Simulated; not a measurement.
Relaxation of a periodic cell of 25 atoms, InSi₈O₁₆ (host SiO2, host structure P4_12_12, interstitial In), to a largest force component of 0.03 eV/Å in at most 60 steps.

Theory: DFT PBEsol, scalar-relativistic, plane waves, PAW. Settings: PAW set soft_1, cutoff 420 eV, k mesh 2x2x2, gaussian smearing 0.05 eV, spin collinear.

```xyz
25
Lattice="-4.9727 -4.9727 0.0000 4.9727 -4.9727 0.0000 0.0000 0.0000 6.9257" Properties=species:S:1:pos:R:3
Si 1.495 -3.477 0.000
Si 0.991 -0.991 1.731
Si -1.495 -6.468 3.463
Si 3.982 -3.982 5.194
O 1.188 -4.455 1.238
O -3.004 -6.271 2.969
O -1.188 -5.490 4.700
O 3.004 -3.675 6.432
O -1.298 -7.977 3.957
O -0.518 -6.161 2.225
O 1.298 -1.969 0.494
O 0.518 -3.784 5.688
Si -3.477 -3.477 0.000
Si 0.991 -5.964 1.731
Si -1.495 -1.495 3.463
Si -0.991 -3.982 5.194
O -3.784 -4.455 1.238
O 1.969 -6.271 2.969
O 3.784 -5.490 4.700
O -1.969 -3.675 6.432
O -1.298 -3.004 3.957
O -0.518 -1.188 2.225
O 1.298 -6.941 0.494
O 0.518 -8.757 5.688
In 0.999 -1.563 5.081
```

Q: Where does it end, and by what steps?

A: The run converged. The force dipped under the threshold on the way, but the program's further checks kept it going. Limits of this set-up: coarse k mesh, PAW files made for another functional, a small cell, in which the defect meets its images, a typed lattice constant that wasn't relaxed here. After 20 steps the energy has fallen by 1.909 eV; O19 moved furthest, 0.63 Å.

| step | energy less start (eV) | largest force component (eV/Å) | accepted |
| --- | --- | --- | --- |
| 0 | 0.0000 | 1.499 | yes |
| 1 | -0.5333 | 1.029 | yes |
| 2 | -1.3348 | 0.487 | yes |
| 3 | -1.6620 | 0.308 | yes |
| 4 | -1.7823 | 0.330 | yes |
| 5 | -1.8460 | 0.359 | yes |
| 6 | -1.7985 | 0.816 | no |
| 7 | -1.8582 | 0.430 | yes |
| 8 | -1.8853 | 0.204 | yes |
| 9 | -1.8934 | 0.156 | yes |
| 10 | -1.9010 | 0.104 | yes |
| 11 | -1.8993 | 0.162 | no |
| 12 | -1.9051 | 0.047 | yes |
| 13 | -1.9057 | 0.092 | yes |
| 14 | -1.9075 | 0.046 | yes |
| 15 | -1.9044 | 0.096 | no |
| 16 | -1.9087 | 0.031 | yes |
| 17 | -1.9091 | 0.020 | yes |
| 18 | -1.9041 | 0.064 | no |
| 19 | -1.9082 | 0.030 | no |
| 20 | -1.9090 | 0.015 | yes |

```xyz
25
Lattice="-4.9727 -4.9727 0.0000 4.9727 -4.9727 0.0000 0.0000 0.0000 6.9257" Properties=species:S:1:pos:R:3
Si 1.414 -3.590 0.329
Si 0.980 -0.791 1.792
Si -1.369 -6.504 3.370
Si 3.625 -3.903 5.273
O 1.179 -4.649 1.509
O -2.732 -5.788 2.824
O -0.709 -5.574 4.516
O 2.949 -3.564 6.716
O -1.812 -7.923 4.031
O -0.345 -6.732 2.154
O 0.991 -2.156 0.937
O 0.501 -3.845 5.939
Si -3.550 -3.435 -0.319
Si 1.157 -6.257 1.738
Si -1.319 -1.463 3.630
Si -0.832 -4.048 5.038
O -3.832 -4.448 0.896
O 2.187 -6.667 2.887
O 3.184 -5.408 4.866
O -2.098 -3.730 5.983
O -0.922 -3.082 3.746
O -0.466 -0.638 2.482
O 1.445 -6.909 0.275
O 0.261 -8.604 5.467
In 1.111 -1.256 5.183
```

Whether the end is a true minimum wasn't checked by a vibrational analysis.

Time of the run: 2.2 min on 4 threads of Arm Neoverse V2 (shared host), peak memory 1.2 GiB.
